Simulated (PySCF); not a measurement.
# C2F6: electronic structure in real space, part 4 of 4

For C2F6, the scripts below analyse its density (charges, bond critical points, surface potential), compute its lowest excited states, localise its valence orbitals, measure its response to a uniform field and see where an electron leaves and enters.

PySCF 2.14.0; Gaussian basis, gas phase.

## 10. Removing and adding an electron (B3LYP/6-31+g*)

File input.py:

```python
import numpy as np
from pyscf import gto, scf, dft
from pyscf.scf import atom_ks, atom_hf
from scipy.linalg import block_diag

def solve(mol, dm0=None, hcore=None):
    mf = (dft.UKS if mol.spin else dft.RKS)(mol, xc='b3lyp')
    mf.grids.level = 3
    mf = mf.density_fit(auxbasis='def2-universal-jkfit')
    mf.conv_tol, mf.max_cycle = 1e-8, 80
    if hcore is not None:
        mf.get_hcore = lambda *args: hcore
    mf.kernel(dm0)
    if not mf.converged:
        mf = mf.newton().run(mf.mo_coeff, mf.mo_occ, max_cycle=30)
    assert mf.converged, 'SCF not converged'
    return mf

mol = gto.M(atom='''
F      1.24415    -0.74659     0.99482
C      0.77938     0.00005    -0.00003
F      1.24380     1.23508     0.14910
F      1.24420    -0.48834    -1.14383
C     -0.77926    -0.00014    -0.00009
F     -1.24409     0.48355     1.14586
F     -1.24410    -1.23416    -0.15414
F     -1.24404     0.75052    -0.99172
''', basis='6-31+g*', charge=0, spin=0, verbose=4)
mf = solve(mol)
out = dict(e0=mf.e_tot, dm0=mf.make_rdm1(), c=mf.mo_coeff, occ=mf.mo_occ, eps=mf.mo_energy)
for name, dq, spin in [('cation', 1, 1), ('anion', -1, 1)]:
    ion = mol.copy().set(charge=mol.charge + dq, spin=spin).build()
    mi = solve(ion)
    if spin and dq > 0 and mol.nao < 130:
        c, _, stable, _ = mi.stability(return_status=True)
        if not stable:
            mi = solve(ion, mi.make_rdm1(c, mi.mo_occ))
    print(name, 'vertical energy change / eV', (mi.e_tot - mf.e_tot) * 27.211386)
    out.update({'e_' + name: mi.e_tot, 'dm_' + name: mi.make_rdm1(), 's2_' + name: mi.spin_square()[0], 'eps_' + name: mi.mo_energy, 'occ_' + name: mi.mo_occ})
# spherically averaged free atoms, for the promolecule
atm = atom_ks.get_atm_nrks(mol, xc='b3lyp')
pro = block_diag(*[(atm[a[0]][2] * atm[a[0]][3]) @ atm[a[0]][2].T for a in mol._atom])
np.savez('result.npz', pro=pro, **out)
```

Launch:

```bash
$ OMP_NUM_THREADS=1 python input.py
```

Log:

```text
[ENV] PYSCF_TMPDIR <dir>
[ENV] PYSCF_MAX_MEMORY 1650
[INPUT] verbose = 4
[INPUT] num. atoms = 8
[INPUT] num. electrons = 66
[INPUT] charge = 0
[INPUT] spin (= nelec alpha-beta = 2S) = 0
[INPUT] symmetry False subgroup None
[INPUT] Mole.unit = angstrom
[INPUT] Symbol           X                Y                Z      unit          X                Y                Z       unit  Magmom
[INPUT]  1 F      1.244150000000  -0.746590000000   0.994820000000 AA    2.351102757878  -1.410850627339   1.879937343240 Bohr   0.0
[INPUT]  2 C      0.779380000000   0.000050000000  -0.000030000000 AA    1.472814746964   0.000094486306  -0.000056691784 Bohr   0.0
[INPUT]  3 F      1.243800000000   1.235080000000   0.149100000000 AA    2.350441353734   2.333962941928   0.281758165173 Bohr   0.0
[INPUT]  4 F      1.244200000000  -0.488340000000  -1.143830000000 AA    2.351197244184  -0.922828855670  -2.161525433061 Bohr   0.0
[INPUT]  5 C     -0.779260000000  -0.000140000000  -0.000090000000 AA   -1.472587979829  -0.000264561657  -0.000170075351 Bohr   0.0
[INPUT]  6 F     -1.244090000000   0.483550000000   1.145860000000 AA   -2.350989374310   0.913777067533   2.165361577094 Bohr   0.0
[INPUT]  7 F     -1.244100000000  -1.234160000000  -0.154140000000 AA   -2.351008271571  -2.332224393893  -0.291282384840 Bohr   0.0
[INPUT]  8 F     -1.244040000000   0.750520000000  -0.991720000000 AA   -2.350894888004   1.418277251009  -1.874079192254 Bohr   0.0

nuclear repulsion = 461.921198423927
number of shells = 64
number of NR pGTOs = 248
number of NR cGTOs = 144
basis = 6-31+g*
ecp = {}

******** <class 'pyscf.df.df_jk.DFRKS'> ********
method = DFRKS
initial guess = minao
damping factor = 0
level_shift factor = 0
DIIS = <class 'pyscf.scf.diis.CDIIS'>
diis_start_cycle = 1
diis_space = 8
diis_damp = 0
SCF conv_tol = 1e-08
SCF conv_tol_grad = None
SCF max_cycles = 80
direct_scf = False
XC library pyscf.dft.libxc version 7.0.0
    S. Lehtola, C. Steigemann, M. J.T. Oliveira, and M. A.L. Marques.,  SoftwareX 7, 1–5 (2018)
XC functionals = b3lyp
    P. J. Stephens, F. J. Devlin, C. F. Chabalowski, and M. J. Frisch.,  J. Phys. Chem. 98, 11623 (1994)
radial grids:
    Treutler-Ahlrichs [JCP 102, 346 (1995); DOI:10.1063/1.469408] (M4) radial grids

becke partition: Becke, JCP 88, 2547 (1988); DOI:10.1063/1.454033
pruning grids: <function nwchem_prune at 0x7b3d3a063600>
grids dens level: 3
symmetrized grids: False
atomic radii adjust function: <function treutler_atomic_radii_adjust at 0x7b3d3a063ba0>
small_rho_cutoff = 0
Set gradient conv threshold to 0.0001
Initial guess from minao.
tot grids = 113808
******** <class 'pyscf.df.df.DF'> ********
auxbasis = def2-universal-jkfit
init E= -676.61916767117
[... the frontier-level lines of each cycle are left out ...]
cycle= 1 E= -675.050898272626  delta_E= 1.57  |g|= 1.18  |ddm|= 2.89
cycle= 2 E= -674.622498199197  delta_E= 0.428  |g|= 2.07  |ddm|= 2.08
cycle= 3 E= -675.294508148732  delta_E= -0.672  |g|= 0.0415  |ddm|= 1.32
cycle= 4 E= -675.294773398454  delta_E= -0.000265  |g|= 0.0203  |ddm|= 0.0504
cycle= 5 E= -675.294842621487  delta_E= -6.92e-05  |g|= 0.00288  |ddm|= 0.0144
cycle= 6 E= -675.294844263037  delta_E= -1.64e-06  |g|= 0.000354  |ddm|= 0.00291
cycle= 7 E= -675.294844284285  delta_E= -2.12e-08  |g|= 0.000128  |ddm|= 0.00039
cycle= 8 E= -675.294844286042  delta_E= -1.76e-09  |g|= 7.87e-05  |ddm|= 0.000123
Extra cycle  E= -675.294844284437  delta_E= 1.61e-09  |g|= 0.000129  |ddm|= 0.000127
converged SCF energy = -675.294844284437

******** <class 'pyscf.df.df_jk.DFUKS'> ********
method = DFUKS
initial guess = minao
damping factor = 0
level_shift factor = 0
DIIS = <class 'pyscf.scf.diis.CDIIS'>
diis_start_cycle = 1
diis_space = 8
diis_damp = 0
SCF conv_tol = 1e-08
SCF conv_tol_grad = None
SCF max_cycles = 80
direct_scf = False
number electrons alpha = 33  beta = 32
XC library pyscf.dft.libxc version 7.0.0
    S. Lehtola, C. Steigemann, M. J.T. Oliveira, and M. A.L. Marques.,  SoftwareX 7, 1–5 (2018)
XC functionals = b3lyp
    P. J. Stephens, F. J. Devlin, C. F. Chabalowski, and M. J. Frisch.,  J. Phys. Chem. 98, 11623 (1994)
radial grids:
    Treutler-Ahlrichs [JCP 102, 346 (1995); DOI:10.1063/1.469408] (M4) radial grids

becke partition: Becke, JCP 88, 2547 (1988); DOI:10.1063/1.454033
pruning grids: <function nwchem_prune at 0x7b3d3a063600>
grids dens level: 3
symmetrized grids: False
atomic radii adjust function: <function treutler_atomic_radii_adjust at 0x7b3d3a063ba0>
small_rho_cutoff = 0
Set gradient conv threshold to 0.0001
tot grids = 113808
******** <class 'pyscf.df.df.DF'> ********
auxbasis = def2-universal-jkfit
init E= -676.61916767117


cycle= 1 E= -674.390320560832  delta_E= 2.23  |g|= 0.977  |ddm|= 2.06
cycle= 2 E= -673.415607732066  delta_E= 0.975  |g|= 2.05  |ddm|= 2.03
cycle= 3 E= -674.774638767185  delta_E= -1.36  |g|= 0.0967  |ddm|= 1.31
cycle= 4 E= -674.778030142255  delta_E= -0.00339  |g|= 0.0413  |ddm|= 0.0905
cycle= 5 E= -674.778556928974  delta_E= -0.000527  |g|= 0.00343  |ddm|= 0.0228
cycle= 6 E= -674.778564735719  delta_E= -7.81e-06  |g|= 0.00173  |ddm|= 0.00502
cycle= 7 E= -674.778564991383  delta_E= -2.56e-07  |g|= 0.00198  |ddm|= 0.00279
cycle= 8 E= -674.778566363694  delta_E= -1.37e-06  |g|= 0.000163  |ddm|= 0.00153
cycle= 9 E= -674.778566374113  delta_E= -1.04e-08  |g|= 0.000127  |ddm|= 0.000242
cycle= 10 E= -674.778566378662  delta_E= -4.55e-09  |g|= 6.36e-05  |ddm|= 0.000131
Extra cycle  E= -674.778566374198  delta_E= 4.46e-09  |g|= 0.000134  |ddm|= 0.00014
converged SCF energy = -674.778566374198  <S^2> = 0.75292153  2S+1 = 2.0029194
cation vertical energy change / eV 14.04863749877009

******** <class 'pyscf.df.df_jk.DFUKS'> ********
method = DFUKS
initial guess = minao
damping factor = 0
level_shift factor = 0
DIIS = <class 'pyscf.scf.diis.CDIIS'>
diis_start_cycle = 1
diis_space = 8
diis_damp = 0
SCF conv_tol = 1e-08
SCF conv_tol_grad = None
SCF max_cycles = 80
direct_scf = False
number electrons alpha = 34  beta = 33
XC library pyscf.dft.libxc version 7.0.0
    S. Lehtola, C. Steigemann, M. J.T. Oliveira, and M. A.L. Marques.,  SoftwareX 7, 1–5 (2018)
XC functionals = b3lyp
    P. J. Stephens, F. J. Devlin, C. F. Chabalowski, and M. J. Frisch.,  J. Phys. Chem. 98, 11623 (1994)
radial grids:
    Treutler-Ahlrichs [JCP 102, 346 (1995); DOI:10.1063/1.469408] (M4) radial grids

becke partition: Becke, JCP 88, 2547 (1988); DOI:10.1063/1.454033
pruning grids: <function nwchem_prune at 0x7b3d3a063600>
grids dens level: 3
symmetrized grids: False
atomic radii adjust function: <function treutler_atomic_radii_adjust at 0x7b3d3a063ba0>
small_rho_cutoff = 0
Set gradient conv threshold to 0.0001
tot grids = 113808
******** <class 'pyscf.df.df.DF'> ********
auxbasis = def2-universal-jkfit
init E= -676.61916767117


cycle= 1 E= -675.000058920084  delta_E= 1.62  |g|= 0.833  |ddm|= 6.72
cycle= 2 E= -674.581723988305  delta_E= 0.418  |g|= 1.45  |ddm|= 2.95
cycle= 3 E= -675.242346450789  delta_E= -0.661  |g|= 0.024  |ddm|= 1.25
cycle= 4 E= -675.242701151201  delta_E= -0.000355  |g|= 0.00889  |ddm|= 0.485
cycle= 5 E= -675.242770689683  delta_E= -6.95e-05  |g|= 0.00258  |ddm|= 0.292
cycle= 6 E= -675.242785796467  delta_E= -1.51e-05  |g|= 0.00114  |ddm|= 0.166
cycle= 7 E= -675.242792437414  delta_E= -6.64e-06  |g|= 0.000334  |ddm|= 0.172
cycle= 8 E= -675.242792879029  delta_E= -4.42e-07  |g|= 0.000281  |ddm|= 0.0488
cycle= 9 E= -675.242792921792  delta_E= -4.28e-08  |g|= 6.36e-05  |ddm|= 0.00805
cycle= 10 E= -675.242792928046  delta_E= -6.25e-09  |g|= 6.92e-06  |ddm|= 0.00659
Extra cycle  E= -675.242792928035  delta_E= 1.16e-11  |g|= 9.96e-06  |ddm|= 0.000229
converged SCF energy = -675.242792928035  <S^2> = 0.75003416  2S+1 = 2.0000342
anion vertical energy change / eV 1.4163895508781028
Spherically averaged atomic KS for {'F', 'C'}

******** <class 'pyscf.scf.atom_ks.AtomSphAverageRKS'> ********
method = AtomSphAverageRKS
initial guess = vsap
damping factor = 0
level_shift factor = 0
diis_start_cycle = 1
diis_space = 12
SCF conv_tol = 1e-09
SCF conv_tol_grad = None
SCF max_cycles = 50
direct_scf = True
direct_scf_tol = 1e-13
XC library pyscf.dft.libxc version 7.0.0
    S. Lehtola, C. Steigemann, M. J.T. Oliveira, and M. A.L. Marques.,  SoftwareX 7, 1–5 (2018)
XC functionals = b3lyp
    P. J. Stephens, F. J. Devlin, C. F. Chabalowski, and M. J. Frisch.,  J. Phys. Chem. 98, 11623 (1994)
radial grids:
    Treutler-Ahlrichs [JCP 102, 346 (1995); DOI:10.1063/1.469408] (M4) radial grids

becke partition: Becke, JCP 88, 2547 (1988); DOI:10.1063/1.454033
pruning grids: <function nwchem_prune at 0x7b3d3a063600>
grids dens level: 3
symmetrized grids: False
atomic radii adjust function: <function treutler_atomic_radii_adjust at 0x7b3d3a063ba0>
User specified grid scheme (100, 434)
small_rho_cutoff = 0
Set gradient conv threshold to 3.16228e-05
tot grids = 25232
init E= 362.281866647753
cycle= 1 E= 362.281651358996  delta_E= -0.000215  |g|=    0  |ddm|= 0.158
cycle= 2 E= 362.282684760081  delta_E= 0.00103  |g|=    0  |ddm|= 0.156
cycle= 3 E= 362.277395319384  delta_E= -0.00529  |g|=    0  |ddm|= 0.0783
cycle= 4 E= 362.277397501578  delta_E= 2.18e-06  |g|=    0  |ddm|= 0.00804
cycle= 5 E= 362.277383798328  delta_E= -1.37e-05  |g|=    0  |ddm|= 0.00403
cycle= 6 E= 362.277383802893  delta_E= 4.57e-09  |g|=    0  |ddm|= 0.000366
cycle= 7 E= 362.277383774632  delta_E= -2.83e-08  |g|=    0  |ddm|= 0.0002
cycle= 8 E= 362.277383774651  delta_E= 1.97e-11  |g|=    0  |ddm|= 1.95e-05
Extra cycle  E= 362.277383774667  delta_E= 1.61e-11  |g|=    0  |ddm|= 2.17e-05
Atomic HF for atom  F  converged. SCF energy = 362.277383774667

******** <class 'pyscf.scf.atom_ks.AtomSphAverageRKS'> ********
method = AtomSphAverageRKS
initial guess = vsap
damping factor = 0
level_shift factor = 0
diis_start_cycle = 1
diis_space = 12
SCF conv_tol = 1e-09
SCF conv_tol_grad = None
SCF max_cycles = 50
direct_scf = True
direct_scf_tol = 1e-13
XC library pyscf.dft.libxc version 7.0.0
    S. Lehtola, C. Steigemann, M. J.T. Oliveira, and M. A.L. Marques.,  SoftwareX 7, 1–5 (2018)
XC functionals = b3lyp
    P. J. Stephens, F. J. Devlin, C. F. Chabalowski, and M. J. Frisch.,  J. Phys. Chem. 98, 11623 (1994)
radial grids:
    Treutler-Ahlrichs [JCP 102, 346 (1995); DOI:10.1063/1.469408] (M4) radial grids

becke partition: Becke, JCP 88, 2547 (1988); DOI:10.1063/1.454033
pruning grids: <function nwchem_prune at 0x7b3d3a063600>
grids dens level: 3
symmetrized grids: False
atomic radii adjust function: <function treutler_atomic_radii_adjust at 0x7b3d3a063ba0>
User specified grid scheme (100, 434)
small_rho_cutoff = 0
Set gradient conv threshold to 3.16228e-05
tot grids = 24752
init E= 424.263305915189
cycle= 1 E= 424.216218441756  delta_E= -0.0471  |g|=    0  |ddm|= 0.688
cycle= 2 E= 424.203583097628  delta_E= -0.0126  |g|=    0  |ddm|= 0.52
cycle= 3 E= 424.179230114984  delta_E= -0.0244  |g|=    0  |ddm|= 0.257
cycle= 4 E= 424.179023982257  delta_E= -0.000206  |g|=    0  |ddm|= 0.0575
cycle= 5 E= 424.178750956779  delta_E= -0.000273  |g|=    0  |ddm|= 0.0287
cycle= 6 E= 424.178747772057  delta_E= -3.18e-06  |g|=    0  |ddm|= 0.00706
cycle= 7 E= 424.178743677127  delta_E= -4.09e-06  |g|=    0  |ddm|= 0.00353
cycle= 8 E= 424.178743628761  delta_E= -4.84e-08  |g|=    0  |ddm|= 0.000868
cycle= 9 E= 424.178743566829  delta_E= -6.19e-08  |g|=    0  |ddm|= 0.000434
cycle= 10 E= 424.178743566096  delta_E= -7.34e-10  |g|=    0  |ddm|= 0.000107
Extra cycle  E= 424.178743565679  delta_E= -4.17e-10  |g|=    0  |ddm|= 8.06e-05
Atomic HF for atom  C  converged. SCF energy = 424.178743565679
```

Run time: 49 s. Hardware: 1 thread of AMD EPYC 7R43 (Zen 3), shared host; peak memory 0.69 GiB.

## 11. Post-processing

Fukui function at fixed geometry.

f⁻ (Hirshfeld-condensed), largest first: F1, F3, F4, F6, F7 and F8 (0.14 each) and C2 and C5 (0.09 each); the vertical ionisation energy is 14.05 eV. Orbital relaxation makes it negative in places (0.19 e in all).

| atom | f⁻ | charge |
| --- | --- | --- |
| F1 | +0.14 | −0.08 |
| C2 | +0.09 | +0.25 |
| F3 | +0.14 | −0.08 |
| F4 | +0.14 | −0.08 |
| C5 | +0.09 | +0.25 |
| F6 | +0.14 | −0.08 |
| F7 | +0.14 | −0.08 |
| F8 | +0.14 | −0.08 |

## 12. What came out

This closing draws on all 4 parts.

```
                                                 quantity            value
                        dipole moment (CAM-B3LYP/6-31+g*)           0.00 D
                           HOMO, LUMO (CAM-B3LYP/6-31+g*)  -13.19, 1.04 eV
                lowest singlet excitation (B3LYP/cc-pvdz)         11.72 eV
localised occupied orbitals above −45 eV (B3LYP/def2-svp)               25
       polarisability along the field (wB97X/aug-cc-pvdz)       31.7 bohr³
               vertical ionisation energy (B3LYP/6-31+g*)         14.05 eV
```

What this shows: At CAM-B3LYP/6-31+g*: The highest Hirshfeld charge is on C2 and C5 (+0.25 e), the lowest on F1, F3, F4, F6, F7 and F8 (−0.08 e). The ionisation energy from two SCF runs, 14.05 eV, lies 2.7 eV above −ε(HOMO) = 11.37 eV of the same level, B3LYP/6-31+g*, since self-interaction lifts this functional's HOMO. The geometry was not optimised at these levels.
